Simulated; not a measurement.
# ZnCdO2 (P3m1): notebook

Runs on ZnCdO2. Level: r2SCAN. Tasks: band structure, single point, equation of state.

Everything below comes from runs of the program. Logs are shortened: lines on timing, memory, paths and dates and some standing lists are left out, and cuts for length are marked.

### Step 1. The crystal as given

It takes space group P3m1 (No. 156, trigonal). The conventional cell has a = 3.446 Å, b = 3.446 Å, c = 5.705 Å, α = 90.00°, β = 90.00°, γ = 120.00°. Cd (site symmetry 3m) is surrounded by 4 O at 2.19 to 2.24 Å. Zn (site symmetry 3m) has 4 O at 1.98 to 2.07 Å as nearest neighbours. Around O (site symmetry 3m) lie 1 Zn at 1.98 Å and 3 Cd at 2.19 Å. Around O (site symmetry 3m) lie 3 Zn at 2.07 Å and 1 Cd at 2.24 Å.

The cell comes from a database or a generator and needn't be the stable form of this composition.

### Step 2. Band structure, r2SCAN

Contents of input.yaml:

```yaml
crystal:
  lattice:
    - [3.4464314246, 0.0, 0.0]
    - [-1.7232157123, 2.9846971661, 0.0]
    - [0.0, 0.0, 5.705266]
  atoms:
    - { symbol: Cd, position: [0.6666666667, 0.3333333333, 0.490441] }
    - { symbol: Zn, position: [0.0, 0.0, 0.996937] }
    - { symbol: O, position: [0.0, 0.0, 0.650632] }
    - { symbol: O, position: [0.6666666667, 0.3333333333, 0.097991] }
hamiltonian:
  xc: r2scan
  pseudopotentials: { kind: paw }
kpoints:
  mp_grid: { grid: [9, 9, 5] }
  band_path:
    path:
      - [[0.0, 0.0, 0.0], [0.5, 0.0, 0.0], [0.3333333333, 0.3333333333, 0.0], [0.0, 0.0, 0.0], [0.0, 0.0, 0.5], [0.5, 0.0, 0.5], [0.3333333333, 0.3333333333, 0.5], [0.0, 0.0, 0.5]]
      - [[0.5, 0.0, 0.5], [0.5, 0.0, 0.0]]
      - [[0.3333333333, 0.3333333333, 0.0], [0.3333333333, 0.3333333333, 0.5]]
    npoints: 14
scf:
  occupations: { method: fermi_dirac, width: 0.05 }
  n_extra_bands: 10
output:
  forces: true
  stress: true
  eigenvalues: true
  fatbands: false
  write_density: true
  write_potential: true
  elf: true
  volumetric_format: npy
```

Potentials or basis: built-in PAW.

The run is started by

```
> dft run input.yaml --threads 2 --pin off --max-ram 5632MiB --backend cpu --events-out ev --progress --plain --runs-dir out
```

What it wrote:

```text
Warning: RAYON_NUM_THREADS=2 ignored (pool sized by the plan → 2); use --threads N
scf.n_extra_bands = 10 over 22 filled bands (N_el = 44.0): the run solves 32 bands
Engine: dft, aarch64-unknown-linux-gnu
Pseudopotentials: kind: paw
Pseudopotential: Cd, paw, valence charge 20, recommended cutoff 500 eV (meta_gga), Cd.paw
Pseudopotential: Zn, paw, valence charge 12, recommended cutoff 500 eV (meta_gga), Zn.paw
Pseudopotential: O, paw, valence charge 6, recommended cutoff 500 eV (meta_gga), O.paw
Functional definition: r2SCAN
  parameter k0 = 0.174
  parameter k1 = 0.065
  parameter a1 = 4.9479
  exchange = r2scan_x(k0 = k0, k1 = k1, a1 = a1)
  correlation = r2scan_c
Crystal: 4 atoms, lattice volume = 58.688 Å³
Basis set: ecut = 500 eV, 1521 PW (Γ), exchange–correlation on 108×108×180 points (64 copies of the dense FFT grid, shifted against one another)
Bands: 32, of which v1, the nominal top of the filled ones, is band 22 counted from 1 (21 counted from 0)
Symmetry: 6 space group operations
Space group: P3m1 (ITA 156), of the structure as read, at distance tolerance 3.9e-5 Å
k-points: 50 of 405 (time reversal used)
Non-local potential: Cd, projectors of the file, l = 0: 3, l = 1: 2, l = 2: 2, l = 3: 1
Non-local potential: Zn, projectors of the file, l = 0: 2, l = 1: 2, l = 2: 3, l = 3: 1
Non-local potential: O, projectors of the file, l = 0: 2, l = 1: 2, l = 2: 1
PAW form: soft (Blöchl's): semilocal exchange-correlation on the pseudo side does not see the compensation charge
PAW frozen core: Cd, regenerated for the run's functional (the file was generated under x = pbe(κ = 0.804, μ = 0.2195149727645171), c = pbe(β = 0.06672455060314922))
PAW frozen core: Zn, regenerated for the run's functional (the file was generated under x = pbe(κ = 0.804, μ = 0.2195149727645171), c = pbe(β = 0.06672455060314922))
PAW frozen core: O, regenerated for the run's functional (the file was generated under x = pbe(κ = 0.804, μ = 0.2195149727645171), c = pbe(β = 0.06672455060314922))
PAW one-centre angular grid: Cd, 590 points (default); XC on 160 Gauss nodes
PAW one-centre angular grid: Zn, 590 points (default); XC on 261 of its mesh's 2673 points in the sphere
PAW one-centre angular grid: O, 302 points (default); XC on 160 Gauss nodes
Initial density: superposition of atomic densities (neutral atoms: chi_scale 0, normalization atom), corrected by the library's trained network
Initial wavefunctions: pseudopotential atomic-orbital guess
Functional: x = r2scan, c = r2scan; τ floored in thin density (d = 2e-4 eV/Å³)
SCF iter   1: F=—  HF=-12731.152455 eV  |F-HF|=—  |Δ(HF+E_count)|=         —  Δρ=1.52e-2  dr2=8.43e-2  dr2_τ=9.57e-2  ethr=1.77e-3  ⟨swp⟩=5.9  Hψ=6906  notcnv=0  defer=12
preconditioner: auto → Resta (q_TF=auto, 2.600 Å⁻¹)  ε∞=4.0  [insulator: Δε(μ)=0.542 eV  Ē_g=16.828 eV  σ=0.050 eV  W_gap=0.99  n_scr=22 (ndim 8)  ℏωp=29.1 eV  f_vac=0.079  D(μ)=0.00/eV (n_scr^D=0)  ε∞_Penn≈4.0]
SCF iter   2: F=—  HF=-12731.177230 eV  |F-HF|=—  |Δ(HF+E_count)|=   2.48e-2  Δρ=4.85e-3  dr2=8.01e-3  dr2_τ=1.66e-3  ethr=1.92e-4  ⟨swp⟩=2.1  Hψ=3065  notcnv=0  defer=118
SCF iter   3: F=—  HF=-12731.176405 eV  |F-HF|=—  |Δ(HF+E_count)|=   8.25e-4  Δρ=3.70e-3  dr2=3.96e-3  dr2_τ=3.24e-4  ethr=1.82e-5  ⟨swp⟩=2.0  Hψ=2455  notcnv=0  defer=118
SCF iter   4: F=—  HF=-12731.175990 eV  |F-HF|=—  |Δ(HF+E_count)|=   4.15e-4  Δρ=5.92e-4  dr2=2.43e-4  dr2_τ=5.47e-5  ethr=8.99e-6  ⟨swp⟩=2.3  Hψ=2087  notcnv=0  defer=118
SCF iter   5: F=—  HF=-12731.175988 eV  |F-HF|=—  |Δ(HF+E_count)|=   1.56e-6  Δρ=2.74e-4  dr2=2.40e-5  dr2_τ=3.14e-6  ethr=5.52e-7  ⟨swp⟩=2.0  Hψ=2353  notcnv=0  defer=118
SCF iter   6: F=—  HF=-12731.176011 eV  |F-HF|=—  |Δ(HF+E_count)|=   2.23e-5  Δρ=1.07e-4  dr2=7.70e-6  dr2_τ=5.92e-7  ethr=5.45e-8  ⟨swp⟩=2.0  Hψ=2426  notcnv=0  defer=118
SCF iter   7: F=—  HF=-12731.176010 eV  |F-HF|=—  |Δ(HF+E_count)|=   1.04e-6  Δρ=3.90e-5  dr2=9.05e-7  dr2_τ=9.65e-8  ethr=1.75e-8  ⟨swp⟩=2.6  Hψ=2428  notcnv=0  defer=118
SCF iter   8: F=-12731.176010 eV  HF=-12731.176010 eV  |F-HF|=7.26e-9  |Δ(HF+E_count)|=   6.37e-8  Δρ=1.34e-5  dr2=7.54e-8  dr2_τ=1.02e-8  ethr=2.27e-10  ⟨swp⟩=11.9  Hψ=11168  notcnv=0
SCF 1 converged in 8 iterations: F = -12731.176010 eV  dr2 = 7.54e-8
NSCF: frozen V_eff on 129 k-points
SCF converged after 8 iterations
Free energy (F): -12731.176010 eV
Harris-Foulkes:  -12731.176010 eV  (|F-HF|=7.26e-9)
Internal energy: -12731.175881 eV  (E = F + TS)
E sigma→0 (E₀):  -12731.175945 eV
Entropy (-TS):   -0.000128 eV (-0.032 meV/atom)
Fermi energy:    7.480643 eV
--- Per-component energies (eV) ---
  E_band       = -474.607177
  E_kinetic    = 984.059488
  E_local      = -5812.293511  (includes V_loc(G=0)·N_el)
  E_nonlocal   = 754.837658
  E_hartree    = 2563.599454
  E_xc         = -436.130322
  E_vxc        = -506.620564  (∫ρ·V_xc dr)
  E_paw        = -6281.894229  (= ΣΔE_a)
  E_vpaw       = -1055.318274  (= ΣTr[D̂ρ^β])
  E_aug_tail   = 0.001860  (compensation charges beyond the density's cutoff)
  E_vtau       = 33.528498  (kinetic-family band-sum trace: ∫τ·v_τ [+ j·A + Jᵃ·Aᵃ] dr)
  E_ewald      = -4502.545008
  E_core_change = -0.811271  (= ΣΔE_core)
  E_smearing   = -0.000128  (= −TS)
  E_closure    = -0.000000  (closes the sum)
  Σ components = -12731.176010   (vs F -12731.176010, Δ=0.00e0)
--- Forces (eV/Å), atoms counted from 1 ---
  atom   1  Cd     0.00000000    -0.00000000     0.11983279
  atom   2  Zn     0.00000000     0.00000000    -0.16444639
  atom   3  O      0.00000000    -0.00000000     0.00448133
  atom   4  O      0.00000000    -0.00000000     0.04015340
  max |Σ_I F_I| component: 2.11e-5 eV/Å
--- Stress (GPa, compression-positive) ---
       -5.646770       0.000000       0.000000
       -0.000000      -5.646770      -0.000000
        0.000000      -0.000000      -6.337660
  P = ⅓ Tr σ = -5.8771 GPa (-58.771 kbar)
--- Band table (eV; the first three rows and the last of 50) ---
  k-point 0: bands = ["-95.7319", "-55.9287", "-55.9287", "-55.8888", "-10.8566", "-10.4032", "0.0925", "0.0925", "0.2342", "0.8089", "0.8089", "1.9728", "1.9728", "2.4252", "2.7575", "2.7575", "2.8048", "6.4606", "6.4606", "7.0647", "7.2300", "7.2300", "7.6330", "12.2796", "14.7563", "20.0871", "20.0871", "20.9320", "21.7064", "21.7064", "22.8677", "25.1122"]
  k-point 1: bands = ["-95.7319", "-55.9287", "-55.9287", "-55.8888", "-10.8250", "-10.4343", "0.0917", "0.0917", "0.1667", "0.8049", "0.8049", "1.9756", "1.9756", "2.0529", "2.7577", "2.7577", "3.4499", "6.3262", "6.5213", "6.5213", "7.1704", "7.1704", "8.4531", "11.8176", "15.1955", "19.7782", "20.0689", "20.0689", "21.5281", "21.5281", "23.1978", "25.3974"]
  k-point 2: bands = ["-95.7319", "-55.9287", "-55.9287", "-55.8888", "-10.7586", "-10.5002", "0.0625", "0.0904", "0.0904", "0.7985", "0.7985", "1.8146", "1.9802", "1.9802", "2.7578", "2.7578", "4.3975", "5.3872", "6.6562", "6.6562", "7.0373", "7.0373", "9.5343", "10.8822", "16.0895", "18.1632", "20.0493", "20.0493", "21.2641", "21.2641", "23.7533", "24.9372"]
  k-point 49: bands = ["-95.7315", "-55.9348", "-55.9341", "-55.8879", "-10.3688", "-10.3395", "0.2170", "0.4677", "0.6453", "0.7382", "1.0456", "2.1877", "2.3466", "2.5016", "2.7387", "3.0105", "3.3903", "4.1625", "4.5257", "5.4126", "6.0431", "6.0801", "14.2449", "14.2922", "14.4126", "15.7042", "15.7371", "16.9518", "20.8947", "22.2100", "22.4291", "23.2348"]
```

It took 29 s on 2 threads of Arm Neoverse V1, shared host; peak memory 0.55 GiB.

Results:

```
Free energy             : -12731.1760 eV
Pressure                : -5.9 GPa
Largest force           : 0.164 eV/Å
Band gap on the k mesh  : 0.40 eV, direct
Band gap along the path : 0.40 eV, direct
```

Forces on the atoms (eV/Å):
```
Cd   0.000  0.000  0.120
Zn   0.000  0.000 -0.164
O    0.000  0.000  0.004
O    0.000  0.000  0.040
```

Levels at the corners of the path, in eV from the valence-band top:
| point | band 20 | band 21 | band 22 | band 23 | band 24 | band 25 |
| --- | --- | --- | --- | --- | --- | --- |
| Γ | -0.17 | 0.00 | 0.00 | 0.40 | 5.05 | 7.53 |
| M | -1.93 | -1.17 | -0.58 | 5.19 | 6.22 | 7.54 |
| K | -1.71 | -1.62 | -1.30 | 6.90 | 7.01 | 7.02 |
| Γ | -0.17 | 0.00 | 0.00 | 0.40 | 5.05 | 7.53 |
| A | -0.54 | -0.23 | -0.23 | 2.64 | 3.34 | 9.12 |
| L | -1.35 | -1.18 | -0.95 | 5.22 | 5.50 | 7.63 |
| H | -1.91 | -1.14 | -1.10 | 7.01 | 7.07 | 7.25 |
| A | -0.54 | -0.23 | -0.23 | 2.64 | 3.34 | 9.12 |
| L | -1.35 | -1.18 | -0.95 | 5.22 | 5.50 | 7.63 |
| M | -1.93 | -1.17 | -0.58 | 5.19 | 6.22 | 7.54 |
| K | -1.71 | -1.62 | -1.30 | 6.90 | 7.01 | 7.02 |
| H | -1.91 | -1.14 | -1.10 | 7.01 | 7.07 | 7.25 |

Caveat: the PAW data sets come from PBE, with cores solved anew for the run's functional, which leaves a small shift of forces and pressure.

### Step 3. Single point, r2SCAN, 13.79 Å³/atom (volume scaled by 0.94)

Contents of input.yaml:

```yaml
crystal:
  lattice:
    - [3.3760763482, 0.0, 0.0]
    - [-1.6880381741, 2.9237678826, 0.0]
    - [0.0, 0.0, 5.5887993201]
  atoms:
    - { symbol: Cd, position: [0.6666666667, 0.3333333333, 0.490441] }
    - { symbol: Zn, position: [0.0, 0.0, 0.996937] }
    - { symbol: O, position: [0.0, 0.0, 0.650632] }
    - { symbol: O, position: [0.6666666667, 0.3333333333, 0.097991] }
hamiltonian:
  xc: r2scan
  pseudopotentials: { kind: paw }
kpoints:
  mp_grid: { grid: [9, 9, 5] }
scf:
  occupations: { method: fermi_dirac, width: 0.05 }
output:
  forces: true
  stress: true
  eigenvalues: true
```

Potentials or basis: built-in PAW.

The run is started by

```
> dft run input.yaml --threads 2 --pin off --max-ram 5632MiB --backend cpu --events-out ev --progress --plain --runs-dir out
```

It took 12 s on 2 threads of Arm Neoverse V1, shared host; peak memory 0.51 GiB.

The run converged. Its results:

- Free energy: -12731.2312 eV
- Pressure: 1.3 GPa
- Largest force: 0.114 eV/Å
- Band gap on the k mesh: 0.44 eV, direct

Caveat: odd divisions of the mesh miss points on the zone boundary, where band edges often lie, so the gap on the mesh can be too wide; the PAW data sets come from PBE, with cores solved anew for the run's functional, which leaves a small shift of forces and pressure.

### Step 4. Single point, r2SCAN, 14.09 Å³/atom (volume scaled by 0.96)

Edit input.yaml of step 3 so:

```diff
@@ -2,5 +2,5 @@
   lattice:
-    - [3.3760763482, 0.0, 0.0]
-    - [-1.6880381741, 2.9237678826, 0.0]
-    - [0.0, 0.0, 5.5887993201]
+    - [3.3998523171, 0.0, 0.0]
+    - [-1.6999261585, 2.9443584757, 0.0]
+    - [0.0, 0.0, 5.6281583586]
   atoms:
```

The run is started by

```
> dft run input.yaml --threads 2 --pin off --max-ram 5632MiB --backend cpu --events-out ev --progress --plain --runs-dir out
```

Wall time 12 s (2 threads of Arm Neoverse V1, shared host); peak memory 0.51 GiB.

It converged, with:

| Quantity | Value |
| --- | --- |
| Free energy | -12731.2305 eV |
| Pressure | -1.4 GPa |
| Largest force | 0.074 eV/Å |
| Band gap on the k mesh | 0.43 eV, direct |

Caveat: odd divisions of the mesh miss points on the zone boundary, where band edges often lie, so the gap on the mesh can be too wide; the PAW data sets come from PBE, with cores solved anew for the run's functional, which leaves a small shift of forces and pressure.

### Step 5. Single point, r2SCAN, 14.38 Å³/atom (volume scaled by 0.98)

Edit input.yaml of step 4 so:

```diff
@@ -2,5 +2,5 @@
   lattice:
-    - [3.3998523171, 0.0, 0.0]
-    - [-1.6999261585, 2.9443584757, 0.0]
-    - [0.0, 0.0, 5.6281583586]
+    - [3.4233003154, 0.0, 0.0]
+    - [-1.7116501577, 2.9646650379, 0.0]
+    - [0.0, 0.0, 5.6669744704]
   atoms:
```

The run is started by

```
> dft run input.yaml --threads 2 --pin off --max-ram 5632MiB --backend cpu --events-out ev --progress --plain --runs-dir out
```

Wall time 12 s (2 threads of Arm Neoverse V1, shared host); peak memory 0.51 GiB.

It converged, with:

```yaml
Free_energy: -12731.2115 eV
Pressure: -3.8 GPa
Largest_force: 0.112 eV/Å
Band_gap_on_the_k_mesh: 0.42 eV, direct
```

Caveat: odd divisions of the mesh miss points on the zone boundary, where band edges often lie, so the gap on the mesh can be too wide; the PAW data sets come from PBE, with cores solved anew for the run's functional, which leaves a small shift of forces and pressure.

### Step 6. Single point, r2SCAN, 14.67 Å³/atom

Edit input.yaml of step 5 so:

```diff
@@ -2,5 +2,5 @@
   lattice:
-    - [3.4233003154, 0.0, 0.0]
-    - [-1.7116501577, 2.9646650379, 0.0]
-    - [0.0, 0.0, 5.6669744704]
+    - [3.4464314246, 0.0, 0.0]
+    - [-1.7232157123, 2.9846971661, 0.0]
+    - [0.0, 0.0, 5.705266]
   atoms:
```

Potentials or basis: built-in PAW.

The run is started by

```
> dft run input.yaml --threads 2 --pin off --max-ram 5632MiB --backend cpu --events-out ev --progress --plain --runs-dir out
```

It took 13 s on 2 threads of Arm Neoverse V1, shared host; peak memory 0.54 GiB.

Results (log left out):

- Free energy: -12731.1760 eV
- Pressure: -5.9 GPa
- Largest force: 0.164 eV/Å
- Band gap on the k mesh: 0.40 eV, direct

Caveat: odd divisions of the mesh miss points on the zone boundary, where band edges often lie, so the gap on the mesh can be too wide; the PAW data sets come from PBE, with cores solved anew for the run's functional, which leaves a small shift of forces and pressure.

### Step 7. Single point, r2SCAN, 14.97 Å³/atom (volume scaled by 1.02)

Edit input.yaml of step 6 so:

```diff
@@ -2,5 +2,5 @@
   lattice:
-    - [3.4464314246, 0.0, 0.0]
-    - [-1.7232157123, 2.9846971661, 0.0]
-    - [0.0, 0.0, 5.705266]
+    - [3.4692561389, 0.0, 0.0]
+    - [-1.7346280695, 3.0044639486, 0.0]
+    - [0.0, 0.0, 5.7430503197]
   atoms:
```

The run is started by

```
> dft run input.yaml --threads 2 --pin off --max-ram 5632MiB --backend cpu --events-out ev --progress --plain --runs-dir out
```

It took 13 s on 2 threads of Arm Neoverse V1, shared host; peak memory 0.54 GiB.

It converged, with:

- Free energy: -12731.1259 eV
- Pressure: -7.8 GPa
- Largest force: 0.213 eV/Å
- Band gap on the k mesh: 0.39 eV, direct

Caveat: odd divisions of the mesh miss points on the zone boundary, where band edges often lie, so the gap on the mesh can be too wide; the PAW data sets come from PBE, with cores solved anew for the run's functional, which leaves a small shift of forces and pressure.

### Step 8. Single point, r2SCAN, 15.26 Å³/atom (volume scaled by 1.04)

Edit input.yaml of step 7 so:

```diff
@@ -2,5 +2,5 @@
   lattice:
-    - [3.4692561389, 0.0, 0.0]
-    - [-1.7346280695, 3.0044639486, 0.0]
-    - [0.0, 0.0, 5.7430503197]
+    - [3.4917844075, 0.0, 0.0]
+    - [-1.7458922037, 3.0239740014, 0.0]
+    - [0.0, 0.0, 5.7803438992]
   atoms:
```

The run is started by

```
> dft run input.yaml --threads 2 --pin off --max-ram 5632MiB --backend cpu --events-out ev --progress --plain --runs-dir out
```

Run time: 11 s. Hardware: 2 threads of Arm Neoverse V1, shared host; peak memory 0.49 GiB.

It converged, with:

| Property | Result |
| --- | --- |
| Free energy | -12731.0628 eV |
| Pressure | -9.4 GPa |
| Largest force | 0.258 eV/Å |
| Band gap on the k mesh | 0.37 eV, direct |

Caveat: odd divisions of the mesh miss points on the zone boundary, where band edges often lie, so the gap on the mesh can be too wide; the PAW data sets come from PBE, with cores solved anew for the run's functional, which leaves a small shift of forces and pressure.

### Step 9. Single point, r2SCAN, 15.55 Å³/atom (volume scaled by 1.06)

Edit input.yaml of step 8 so:

```diff
@@ -2,5 +2,5 @@
   lattice:
-    - [3.4917844075, 0.0, 0.0]
-    - [-1.7458922037, 3.0239740014, 0.0]
-    - [0.0, 0.0, 5.7803438992]
+    - [3.5140256721, 0.0, 0.0]
+    - [-1.7570128361, 3.0432355016, 0.0]
+    - [0.0, 0.0, 5.8171623689]
   atoms:
@@ -21 +21,5 @@
   eigenvalues: true
+  write_density: true
+  write_potential: true
+  elf: true
+  volumetric_format: npy
```

Potentials or basis: built-in PAW.

The run is started by

```
> dft run input.yaml --threads 2 --pin off --max-ram 5632MiB --backend cpu --events-out ev --progress --plain --runs-dir out
```

It took 17 s on 2 threads of Arm Neoverse V1, shared host; peak memory 0.49 GiB.

Results (log left out):

```yaml
Free_energy: -12730.9881 eV
Pressure: -10.9 GPa
Largest_force: 0.299 eV/Å
Band_gap_on_the_k_mesh: 0.36 eV, direct
```

Caveat: odd divisions of the mesh miss points on the zone boundary, where band edges often lie, so the gap on the mesh can be too wide; the PAW data sets come from PBE, with cores solved anew for the run's functional, which leaves a small shift of forces and pressure.

### Step 10. Equation of state, r2SCAN

Potentials or basis: built-in PAW.

No new run: the results of the series are fitted here.

Results:

```yaml
Equilibrium_volume: 13.93 Å³/atom
Bulk_modulus_at_fixed_shape_and_positions: 127 GPa
Pressure_derivative_of_the_bulk_modulus: 4.5
```

Energy against volume, from the lowest point:
```csv
volume (Å³/atom),energy (meV/atom)
13.792,0.00
14.085,0.16
14.378,4.92
14.672,13.79
14.965,26.31
15.259,42.09
15.552,60.76
```

Caveat: the cell was scaled at fixed shape and fractional positions, which overstates the stiffness of a crystal with free parameters, most of all of layers and chains; the PAW data sets were made with another functional, which shifts forces and pressure a little.
